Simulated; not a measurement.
# BeMo3: one candidate structure, part 2 of 4

Where does BeMo3 go from the start given, Li3N type (P6/mmm, No. 191)?

DFT PBE, scalar-relativistic, plane waves, PAW. Earlier steps stand in the parts before.

## (4) Full relaxation (candidate A)

Contents of input.yaml:

```yaml
crystal:
  lattice:
    - [4.233269674, 0.0, 0.0]
    - [-2.116634837, 3.6661190787, 0.0]
    - [0.0, 0.0, 4.297743304]
  atoms:
    - { symbol: Be, position: [0.0, 0.0, 0.0] }
    - { symbol: Mo, position: [0.0, 0.0, 0.5] }
    - { symbol: Mo, position: [0.3333333333, 0.6666666667, 0.0] }
    - { symbol: Mo, position: [0.6666666667, 0.3333333333, 0.0] }
basis:
  ecutwfc: 420
kpoints:
  mp_grid: { grid: [12, 12, 12] }
hamiltonian:
  xc: pbe
scf:
  occupations: { method: gaussian, width: 0.1 }
output:
  forces: true
  stress: true
  eigenvalues: true
relax:
  adjacent_minimum: "off"
  f_tol: 0.01
  max_steps: 80
  cell: { stress_tol: 0.05 }
```

Started as:

```console
> dft run input.yaml --threads 1 --pin off --max-ram 2560MiB --backend cpu --events-out ev --progress --plain --runs-dir out
```

Output:

```text
Warning: RAYON_NUM_THREADS=1 ignored (pool sized by the plan → 1); use --threads N
Engine: dft, x86_64-unknown-linux-gnu
Pseudopotentials: kind: paw
Pseudopotential: Be, paw, valence charge 2, recommended cutoff 420 eV (normal), Be.paw
Pseudopotential: Mo, paw, valence charge 14, recommended cutoff 420 eV (normal), Mo.paw
Functional definition: PBE
  parameter kappa = 0.804
  parameter beta = 0.06672455060314922
  exchange = pbe_x(kappa = kappa, mu = beta*pi^2/3)
  correlation = pbe_c(beta = beta)
Crystal: 4 atoms, lattice volume = 66.700 Å³
Basis set: ecut = 420 eV, 1269 PW (Γ), exchange–correlation on 60×60×60 points (8 copies of the dense FFT grid, shifted against one another)
Bands: 27, of which v1, the nominal top of the filled ones, is band 22 counted from 1 (21 counted from 0)
Symmetry: 24 space group operations
Space group: P6/mmm (ITA 191), of the structure as read, at distance tolerance 4.1e-5 Å
k-points: 133 of 1728
Non-local potential: Be, projectors of the file, l = 0: 2, l = 1: 2, l = 2: 1
Non-local potential: Mo, projectors of the file, l = 0: 3, l = 1: 2, l = 2: 2, l = 3: 1
PAW form: soft (Blöchl's): semilocal exchange-correlation on the pseudo side does not see the compensation charge
PAW one-centre angular grid: Be, 110 points (default); XC on 64 Gauss nodes
PAW one-centre angular grid: Mo, 590 points (default); XC on 64 Gauss nodes
Initial density: superposition of atomic densities (neutral atoms: chi_scale 0, normalization atom), corrected by the library's trained network
Initial wavefunctions: pseudopotential atomic-orbital guess
Functional: x = pbe(κ = 0.804, μ = 0.2195149727645171), c = pbe(β = 0.06672455060314922)
SCF iter   1: F=—  HF=-14956.167010 eV  |F-HF|=—  |Δ(HF+E_count)|=         —  Δρ=1.24e-2  dr2=1.66e-1  ethr=1.77e-3  ⟨swp⟩=5.8  Hψ=14405  notcnv=0
preconditioner: auto → Kerker (q_TF=auto, 2.546 Å⁻¹)  [metal: Δε(μ)=0.002 eV  Ē_g=3.657 eV  σ=0.100 eV  W_gap=0.01  n_scr=20 (ndim 8)  ℏωp=20.3 eV  f_vac=0.000  D(μ)=6.41/eV (n_scr^D=82)]
SCF iter   2: F=—  HF=-14956.161351 eV  |F-HF|=—  |Δ(HF+E_count)|=   5.66e-3  Δρ=6.45e-3  dr2=3.08e-2  ethr=3.78e-4  ⟨swp⟩=1.0  Hψ=4655  notcnv=0
SCF iter   3: F=—  HF=-14956.160068 eV  |F-HF|=—  |Δ(HF+E_count)|=   1.28e-3  Δρ=1.22e-3  dr2=1.36e-3  ethr=6.99e-5  ⟨swp⟩=1.1  Hψ=3587  notcnv=0
SCF iter   4: F=—  HF=-14956.160082 eV  |F-HF|=—  |Δ(HF+E_count)|=   1.41e-5  Δρ=2.29e-4  dr2=1.82e-5  ethr=3.10e-6  ⟨swp⟩=1.1  Hψ=3579  notcnv=0
SCF iter   5: F=—  HF=-14956.160156 eV  |F-HF|=—  |Δ(HF+E_count)|=   7.35e-5  Δρ=4.02e-5  dr2=1.31e-6  ethr=4.15e-8  ⟨swp⟩=2.0  Hψ=4908  notcnv=0
SCF iter   6: F=-14956.160156 eV  HF=-14956.160156 eV  |F-HF|=1.35e-8  |Δ(HF+E_count)|=   3.50e-7  Δρ=7.34e-6  dr2=5.09e-8  ethr=2.27e-10  ⟨swp⟩=6.2  Hψ=14756  notcnv=0
SCF 1 converged in 6 iterations: F = -14956.160156 eV  dr2 = 5.09e-8
relax step   1: F+E_penalty+E_count = -14956.16015619 eV  Δ(F+E_penalty+E_count) = +0.000e0 eV  max|allowed force component| = 2.544e-17 eV/Å  Δτ_max = 0.0000 Å  P = +0.052 GPa  Ω = 66.700 Å³  (6 SCF iters, dr2 threshold 1.00e-7 eV, accepted)
Crystal: 4 atoms, lattice volume = 66.761 Å³
Initial density: handed on by an earlier stage of this run
Initial wavefunctions: those handed on with the density
iter 1 solved again at ethr=5.85e-6 eV; its pass at ethr=3.10e-3 eV (dr2=2.57e-3 eV) is discarded
SCF iter   1: F=—  HF=-14956.161686 eV  |F-HF|=—  |Δ(HF+E_count)|=         —  Δρ=1.12e-3  dr2=2.45e-3  ethr=5.85e-6  ⟨swp⟩=2.0  Hψ=18107  notcnv=0
preconditioner: auto → Kerker (q_TF=auto, 2.545 Å⁻¹)  [metal: Δε(μ)=0.010 eV  Ē_g=3.665 eV  σ=0.100 eV  W_gap=0.05  n_scr=20 (ndim 8)  ℏωp=20.3 eV  f_vac=0.000  D(μ)=5.88/eV (n_scr^D=70)]
SCF iter   2: F=—  HF=-14956.161563 eV  |F-HF|=—  |Δ(HF+E_count)|=   1.23e-4  Δρ=5.17e-4  dr2=5.19e-4  ethr=5.57e-6  ⟨swp⟩=1.0  Hψ=3591  notcnv=0
SCF iter   3: F=—  HF=-14956.161516 eV  |F-HF|=—  |Δ(HF+E_count)|=   4.67e-5  Δρ=1.14e-4  dr2=2.40e-5  ethr=1.18e-6  ⟨swp⟩=1.1  Hψ=3603  notcnv=0
SCF iter   4: F=—  HF=-14956.161582 eV  |F-HF|=—  |Δ(HF+E_count)|=   6.61e-5  Δρ=2.37e-5  dr2=5.64e-7  ethr=5.46e-8  ⟨swp⟩=1.9  Hψ=3927  notcnv=0
iter 5 did not close the SCF: its close was put off for the readings that it lacked (scf_convergence_deferred on its scf_iter line)
SCF iter   5: F=-14956.161582 eV  HF=-14956.161582 eV  |F-HF|=6.03e-8  |Δ(HF+E_count)|=   1.71e-7  Δρ=8.49e-6  dr2=8.51e-8  ethr=1.28e-9  ⟨swp⟩=2.0  Hψ=4957  notcnv=0
SCF iter   6: F=-14956.161582 eV  HF=-14956.161582 eV  |F-HF|=3.66e-9  |Δ(HF+E_count)|=   1.04e-8  Δρ=2.20e-6  dr2=5.84e-9  ethr=1.93e-10  ⟨swp⟩=1.9  Hψ=12010  notcnv=0
SCF 2 converged in 6 iterations: F = -14956.161582 eV  dr2 = 5.84e-9
relax step   2: F+E_penalty+E_count = -14956.16158182 eV  Δ(F+E_penalty+E_count) = -1.426e-3 eV  max|allowed force component| = 1.656e-16 eV/Å  Δτ_max = 0.0000 Å  P = +0.129 GPa  Ω = 66.761 Å³  energy of the carried Pulay correction = -6.657e-6 eV  (6 SCF iters, dr2 threshold 4.00e-7 eV, accepted)
Crystal: 4 atoms, lattice volume = 66.875 Å³
iter 1 solved again at ethr=2.20e-7 eV; its pass at ethr=3.10e-3 eV (dr2=9.70e-5 eV) is discarded
SCF iter   1: F=—  HF=-14956.161580 eV  |F-HF|=—  |Δ(HF+E_count)|=         —  Δρ=2.50e-4  dr2=9.33e-5  ethr=2.20e-7  ⟨swp⟩=2.1  Hψ=17838  notcnv=0
preconditioner: auto → Kerker (q_TF=auto, 2.544 Å⁻¹)  [metal: Δε(μ)=0.007 eV  Ē_g=3.659 eV  σ=0.100 eV  W_gap=0.04  n_scr=20 (ndim 8)  ℏωp=20.3 eV  f_vac=0.000  D(μ)=5.90/eV (n_scr^D=70)]
SCF iter   2: F=—  HF=-14956.161637 eV  |F-HF|=—  |Δ(HF+E_count)|=   5.72e-5  Δρ=1.37e-4  dr2=2.82e-5  ethr=2.12e-7  ⟨swp⟩=1.5  Hψ=3732  notcnv=0
SCF iter   3: F=—  HF=-14956.161630 eV  |F-HF|=—  |Δ(HF+E_count)|=   6.98e-6  Δρ=2.78e-5  dr2=1.38e-6  ethr=6.41e-8  ⟨swp⟩=2.0  Hψ=4592  notcnv=0
iter 4 did not close the SCF: its close was put off for the readings that it lacked (scf_convergence_deferred on its scf_iter line)
SCF iter   4: F=-14956.161629 eV  HF=-14956.161629 eV  |F-HF|=5.11e-8  |Δ(HF+E_count)|=   4.28e-7  Δρ=8.77e-6  dr2=9.49e-8  ethr=3.13e-9  ⟨swp⟩=2.0  Hψ=4733  notcnv=0
iter 5 did not close the SCF: its close was put off for the readings that it lacked (scf_convergence_deferred on its scf_iter line)
SCF iter   5: F=-14956.161629 eV  HF=-14956.161629 eV  |F-HF|=3.70e-9  |Δ(HF+E_count)|=   2.58e-8  Δρ=3.01e-6  dr2=8.62e-9  ethr=2.16e-10  ⟨swp⟩=2.0  Hψ=4941  notcnv=0
SCF iter   6: F=-14956.161629 eV  HF=-14956.161629 eV  |F-HF|=9.57e-10  |Δ(HF+E_count)|=  8.89e-10  Δρ=9.81e-7  dr2=1.30e-9  ethr=1.96e-11  ⟨swp⟩=2.3  Hψ=11365  notcnv=0
SCF 3 converged in 6 iterations: F = -14956.161629 eV  dr2 = 1.30e-9
relax step   3: F+E_penalty+E_count = -14956.16162936 eV  Δ(F+E_penalty+E_count) = -4.754e-5 eV  max|allowed force component| = 2.122e-16 eV/Å  Δτ_max = 0.0000 Å  P = -0.078 GPa  Ω = 66.875 Å³  energy of the carried Pulay correction = -2.935e-5 eV  (6 SCF iters, dr2 threshold 2.31e-7 eV, accepted)
Crystal: 4 atoms, lattice volume = 66.838 Å³
iter 1 solved again at ethr=2.72e-8 eV; its pass at ethr=3.10e-3 eV (dr2=1.20e-5 eV) is discarded
SCF iter   1: F=—  HF=-14956.161575 eV  |F-HF|=—  |Δ(HF+E_count)|=         —  Δρ=8.37e-5  dr2=1.17e-5  ethr=2.72e-8  ⟨swp⟩=2.3  Hψ=17341  notcnv=0
preconditioner: auto → Kerker (q_TF=auto, 2.545 Å⁻¹)  [metal: Δε(μ)=0.008 eV  Ē_g=3.662 eV  σ=0.100 eV  W_gap=0.04  n_scr=20 (ndim 8)  ℏωp=20.3 eV  f_vac=0.000  D(μ)=5.89/eV (n_scr^D=70)]
SCF iter   2: F=—  HF=-14956.161646 eV  |F-HF|=—  |Δ(HF+E_count)|=   7.06e-5  Δρ=3.69e-5  dr2=2.25e-6  ethr=2.67e-8  ⟨swp⟩=1.0  Hψ=3591  notcnv=0
SCF iter   3: F=—  HF=-14956.161645 eV  |F-HF|=—  |Δ(HF+E_count)|=   4.20e-7  Δρ=8.25e-6  dr2=1.14e-7  ethr=5.11e-9  ⟨swp⟩=2.0  Hψ=4565  notcnv=0
iter 4 did not close the SCF: its close was put off for the readings that it lacked (scf_convergence_deferred on its scf_iter line)
SCF iter   4: F=-14956.161645 eV  HF=-14956.161645 eV  |F-HF|=2.17e-9  |Δ(HF+E_count)|=   3.08e-8  Δρ=1.89e-6  dr2=3.78e-9  ethr=2.58e-10  ⟨swp⟩=2.0  Hψ=4809  notcnv=0
iter 5 did not close the SCF: its close was put off for the readings that it lacked (scf_convergence_deferred on its scf_iter line)
SCF iter   5: F=-14956.161645 eV  HF=-14956.161645 eV  |F-HF|=9.09e-11  |Δ(HF+E_count)|=  7.86e-10  Δρ=4.81e-7  dr2=2.67e-10  ethr=8.59e-12  ⟨swp⟩=2.0  Hψ=4490  notcnv=0
SCF iter   6: F=-14956.161645 eV  HF=-14956.161645 eV  |F-HF|=3.64e-12  |Δ(HF+E_count)|=  4.00e-11  Δρ=1.46e-7  dr2=1.91e-11  ethr=1.00e-12  ⟨swp⟩=1.7  Hψ=8673  notcnv=0
SCF 4 converged in 6 iterations: F = -14956.161645 eV  dr2 = 1.91e-11
relax step   4: F+E_penalty+E_count = -14956.16164546 eV  Δ(F+E_penalty+E_count) = -1.610e-5 eV  max|allowed force component| = 2.220e-16 eV/Å  Δτ_max = 0.0000 Å  P = +0.006 GPa  Ω = 66.838 Å³  energy of the carried Pulay correction = -2.152e-5 eV  (6 SCF iters, dr2 threshold 1.80e-8 eV, accepted)
Initial wavefunctions: pseudopotential atomic-orbital guess (no wavefunctions were taken with the density)
iter 1 solved again at ethr=4.33e-7 eV; its pass at ethr=3.10e-3 eV (dr2=1.90e-4 eV) is discarded
SCF iter   1: F=—  HF=-14956.161591 eV  |F-HF|=—  |Δ(HF+E_count)|=         —  Δρ=4.86e-5  dr2=4.08e-8  ethr=4.33e-7  ⟨swp⟩=3.0  Hψ=23503  notcnv=0
eigensolver tolerance schedule: the retry pair's looser diagonalisation over-reported the residual by 4663.32 of it (diagonalisation noise at 1.87 of the residual, at the tolerance the schedule requests for it); recorded, not acted on — ethr = c·dr2/N_el stays at c = 1.0e-1
preconditioner: auto → Kerker (q_TF=auto, 2.545 Å⁻¹)  [metal: Δε(μ)=0.008 eV  Ē_g=3.662 eV  σ=0.100 eV  W_gap=0.05  n_scr=20 (ndim 8)  ℏωp=20.3 eV  f_vac=0.000  D(μ)=5.89/eV (n_scr^D=70)]
SCF iter   2: F=—  HF=-14956.161669 eV  |F-HF|=—  |Δ(HF+E_count)|=   7.79e-5  Δρ=2.46e-5  dr2=1.04e-8  ethr=9.28e-11  ⟨swp⟩=2.9  Hψ=7304  notcnv=0
SCF iter   3: F=—  HF=-14956.161671 eV  |F-HF|=—  |Δ(HF+E_count)|=   1.66e-6  Δρ=1.02e-6  dr2=1.05e-10  ethr=2.36e-11  ⟨swp⟩=1.0  Hψ=3591  notcnv=0
iter 4 did not close the SCF: its close was put off for the readings that it lacked (scf_convergence_deferred on its scf_iter line)
SCF iter   4: F=-14956.161671 eV  HF=-14956.161671 eV  |F-HF|=1.46e-11  |Δ(HF+E_count)|=   2.11e-9  Δρ=2.39e-7  dr2=1.85e-11  ethr=1.00e-12  ⟨swp⟩=1.1  Hψ=3601  notcnv=0
iter 5 did not close the SCF: its close was put off for the readings that it lacked (scf_convergence_deferred on its scf_iter line)
SCF iter   5: F=-14956.161671 eV  HF=-14956.161671 eV  |F-HF|=0.00e0  |Δ(HF+E_count)|=  1.82e-11  Δρ=6.18e-8  dr2=1.62e-12  ethr=1.00e-12  ⟨swp⟩=1.0  Hψ=3591  notcnv=0
iter 6 did not close the SCF: its close was put off for the readings that it lacked (scf_convergence_deferred on its scf_iter line)
SCF iter   6: F=-14956.161671 eV  HF=-14956.161671 eV  |F-HF|=1.82e-12  |Δ(HF+E_count)|=    0.00e0  Δρ=2.28e-8  dr2=1.86e-13  ethr=1.00e-12  ⟨swp⟩=1.0  Hψ=3591  notcnv=0
iter 7 did not close the SCF: its close was put off for the readings that it lacked (scf_convergence_deferred on its scf_iter line)
SCF iter   7: F=-14956.161671 eV  HF=-14956.161671 eV  |F-HF|=3.64e-12  |Δ(HF+E_count)|=  3.64e-12  Δρ=3.41e-9  dr2=5.37e-15  ethr=1.00e-12  ⟨swp⟩=1.0  Hψ=3591  notcnv=0
SCF iter   8: F=-14956.161671 eV  HF=-14956.161671 eV  |F-HF|=1.82e-12  |Δ(HF+E_count)|=  1.82e-12  Δρ=7.00e-10  dr2=3.35e-16  ethr=1.00e-12  ⟨swp⟩=1.0  Hψ=7725  notcnv=0
SCF 5 converged in 8 iterations: F = -14956.161671 eV  dr2 = 3.35e-16
relax step   5: F+E_penalty+E_count = -14956.16167054 eV  Δ(F+E_penalty+E_count) = -2.508e-5 eV  max|allowed force component| = 1.480e-16 eV/Å  Δτ_max = 0.0000 Å  P = +0.006 GPa  Ω = 66.838 Å³  stress off target by 9.80e-3 GPa  SCF on the basis re-selected at this cell (its energy is not comparable with the rows above)  (8 SCF iters)
basis re-selected at this cell: Δ(F+E_penalty+E_count) = -2.508e-5 eV, ΔP = -0.000 GPa vs the last step (what re-selecting the basis moved, of the pressure what is left beyond the Pulay correction that the steps carried, after the strain that the cell walked since its last selection, with what the two solves' SCF thresholds leave and, on support functions, any second-order correction that the steps lacked; it is no measure of the basis error at this ecutwfc). This SCF's stress stands 9.80e-3 GPa from its target on what of the cell is left free (relax.cell.stress_tol is 5.00e-2 GPa) and its largest allowed force component is 1.48e-16 eV/Å (relax.f_tol is 1.00e-2 eV/Å): within both
SCF converged after 8 iterations
Free energy (F): -14956.161671 eV
Harris-Foulkes:  -14956.161671 eV  (|F-HF|=1.82e-12)
Internal energy: -14956.132201 eV  (E = F + TS)
E sigma→0 (E₀):  -14956.146936 eV
Entropy (-TS):   -0.029470 eV (-7.367 meV/atom)
Fermi energy:    14.659939 eV
--- Per-component energies (eV) ---
  E_band       = -394.558768
  E_kinetic    = 1342.396444
  E_local      = -3373.439970  (includes V_loc(G=0)·N_el)
  E_nonlocal   = 439.138582
  E_hartree    = 1167.772376
  E_xc         = -566.417905
  E_vxc        = -702.585381  (∫ρ·V_xc dr)
  E_paw        = -9665.279305  (= ΣΔE_a)
  E_vpaw       = -435.613319  (= ΣTr[D̂ρ^β])
  E_aug_tail   = 0.000123  (compensation charges beyond the density's cutoff)
  E_ewald      = -4300.302547
  E_smearing   = -0.029470  (= −TS)
  E_closure    = -0.000000  (closes the sum)
  Σ components = -14956.161671   (vs F -14956.161671, Δ=0.00e0)
--- Forces (eV/Å), atoms counted from 1 ---
  atom   1  Be     0.00000000     0.00000000     0.00000000
  atom   2  Mo     0.00000000     0.00000000     0.00000000
  atom   3  Mo     0.00000000    -0.00000000     0.00000000
  atom   4  Mo     0.00000000     0.00000000    -0.00000000
  max |Σ_I F_I| component: 5.55e-17 eV/Å
--- Stress (GPa, compression-positive) ---
        0.009802       0.000000       0.000000
        0.000000       0.009802      -0.000000
        0.000000      -0.000000      -0.002179
  P = ⅓ Tr σ = 0.0058 GPa (0.058 kbar)
--- Band table (eV; the first three rows and the last of 133) ---
  k-point 0: bands = ["-46.2792", "-46.2058", "-45.6587", "-20.9026", "-20.9026", "-20.3940", "-20.3697", "-20.3697", "-20.0989", "-19.7804", "-19.3665", "-19.3665", "7.6765", "10.9386", "11.8018", "11.8018", "13.1444", "13.1444", "13.5191", "13.5191", "13.8474", "13.8474", "14.7753", "14.8181", "14.8181", "15.7853", "16.0463"]
  k-point 1: bands = ["-46.2786", "-46.2065", "-45.6587", "-20.9025", "-20.9025", "-20.3891", "-20.3692", "-20.3692", "-20.1040", "-19.7806", "-19.3670", "-19.3670", "7.7340", "10.9847", "11.7025", "11.7025", "12.9673", "12.9673", "13.6708", "13.6708", "14.0117", "14.0117", "14.5465", "14.8677", "14.8677", "15.7468", "16.0979"]
  k-point 2: bands = ["-46.2768", "-46.2084", "-45.6587", "-20.9024", "-20.9024", "-20.3745", "-20.3678", "-20.3678", "-20.1189", "-19.7814", "-19.3684", "-19.3684", "7.9023", "11.1143", "11.4847", "11.4847", "12.6647", "12.6647", "14.0057", "14.0427", "14.0427", "14.2422", "14.2422", "15.0428", "15.0428", "15.5625", "16.2453"]
  k-point 132: bands = ["-46.2676", "-45.9437", "-45.9437", "-21.1438", "-20.3942", "-20.3942", "-20.2308", "-20.1417", "-20.1417", "-19.9877", "-19.9877", "-19.1135", "9.5319", "10.2864", "11.6501", "11.6501", "13.0007", "13.0007", "13.0417", "13.0417", "13.5961", "14.5267", "14.5267", "15.4178", "15.4230", "15.4230", "17.7268"]
--- Relaxed structure (4 steps of the walk, 4 accepted, 1 SCFs on fresh bases) ---
  F+E_penalty+E_count = -14956.16167054 eV   max|allowed force component| = 1.480e-16 eV/Å   (the final SCF, on the basis selected at the relaxed cell)
  cell:  # Å, volume = 66.8380 Å³
    - [4.226705833543881, -4.690857226465239e-34, 3.350612304618028e-35]
    - [-2.1133529167719405, 3.660434626172882, -8.292333662520323e-34]
    - [3.4016428684006206e-35, -9.524600031521738e-34, 4.3200496229427605]
  atoms:
    - { symbol: Be, position: [2.9569384631765e-35, -3.61165801855498e-35, 2.0590230357872116e-84] }
    - { symbol: Mo, position: [6.641910182444296e-35, 4.7060998423595165e-35, 0.5] }
    - { symbol: Mo, position: [0.33333333333333337, 0.6666666666666669, -2.1382117680737565e-50] }
    - { symbol: Mo, position: [0.6666666666666667, 0.33333333333333337, -2.1382117680737565e-50] }
```

It took 31 s on 1 thread of Intel Xeon 6975P-C (Granite Rapids), shared host; peak memory 0.51 GiB.

Step by step:

```csv
step,energy from step 1 (eV/cell),largest force component (eV/Å),pressure (GPa),volume (Å³)
1,0.0000,0.0000,0.05,66.70
2,-0.0014,0.0000,0.13,66.76
3,-0.0015,0.0000,-0.08,66.87
4,-0.0015,0.0000,0.01,66.84
5,-0.0015,0.0000,0.01,66.84
```

Step 1 is the start. Step 5 repeats the geometry before it on a plane-wave basis chosen anew for that cell, so its energy need not be comparable with the rows above.

|  | before | after | change |
| --- | --- | --- | --- |
| a (Å) | 4.233 | 4.227 | -0.2 % |
| b (Å) | 4.233 | 4.227 | -0.2 % |
| c (Å) | 4.298 | 4.320 | +0.5 % |
| volume (Å³/atom) | 16.67 | 16.71 | +0.2 % |
| shortest distance (Å) | 2.149 | 2.160 | +0.5 % |
| space group (0.01 Å) | P6/mmm | P6/mmm | same |

The run keeps the 24 symmetry operations of the start, so it could not have lowered the symmetry.

## (5) Stability test: the unmoved cell on a coarse mesh (candidate A)

Contents of input.yaml:

```yaml
crystal:
  lattice:
    - [-2.1133529168, 3.6604346262, 0.0]
    - [0.0, 0.0, 4.3200496229]
    - [6.3400587503, 3.6604346262, 0.0]
  atoms:
    - { symbol: Be, position: [1.0, 0.0, 0.0] }
    - { symbol: Be, position: [0.5, 1.0, 0.5] }
    - { symbol: Mo, position: [0.0, 0.5, 0.0] }
    - { symbol: Mo, position: [0.5, 0.5, 0.5] }
    - { symbol: Mo, position: [0.5, 1.0, 0.1666666667] }
    - { symbol: Mo, position: [1.0, 1.0, 0.6666666667] }
    - { symbol: Mo, position: [1.0, 1.0, 0.3333333333] }
    - { symbol: Mo, position: [0.5, 1.0, 0.8333333333] }
basis:
  ecutwfc: 420
kpoints:
  mp_grid: { grid: [6, 6, 4] }
hamiltonian:
  xc: pbe
scf:
  occupations: { method: gaussian, width: 0.1 }
output:
  forces: true
  stress: true
  eigenvalues: true
```

Started as:

```console
> dft run input.yaml --threads 1 --pin off --max-ram 2560MiB --backend cpu --events-out ev --progress --plain --runs-dir out
```

Output, cut to the lines that bear on the results:

```text
[...]
SCF converged after 7 iterations
Free energy (F): -29912.331371 eV
[...]
E sigma→0 (E₀):  -29912.301544 eV
Entropy (-TS):   -0.059653 eV (-7.457 meV/atom)
Fermi energy:    14.677762 eV
[...]
--- Forces (eV/Å), atoms counted from 1 ---
  atom   1  Be     0.00000000     0.00000000    -0.00000000
  atom   2  Be     0.00000000     0.00000000    -0.00000000
  atom   3  Mo    -0.00000000     0.00000000     0.00000000
[...]
  atom   5  Mo     0.01599389     0.00923408     0.00000000
  atom   6  Mo     0.01599389     0.00923408     0.00000000
  atom   7  Mo    -0.01599389    -0.00923408     0.00000000
  atom   8  Mo    -0.01599389    -0.00923408     0.00000000
[...]
--- Stress (GPa, compression-positive) ---
        0.040486      -0.033819      -0.000000
       -0.033819       0.079537      -0.000000
       -0.000000      -0.000000      -0.122215
  P = ⅓ Tr σ = -0.0007 GPa (-0.007 kbar)
--- Band table (eV; the first three rows and the last of 48) ---
[...]
```

Run time: 7.4 s. Hardware: 1 thread of Intel Xeon 6975P-C (Granite Rapids), shared host; peak memory 0.56 GiB.

The cell is 2 times the relaxed one, so that distortions of longer period can show.

(Continued in part 3 of 4.)
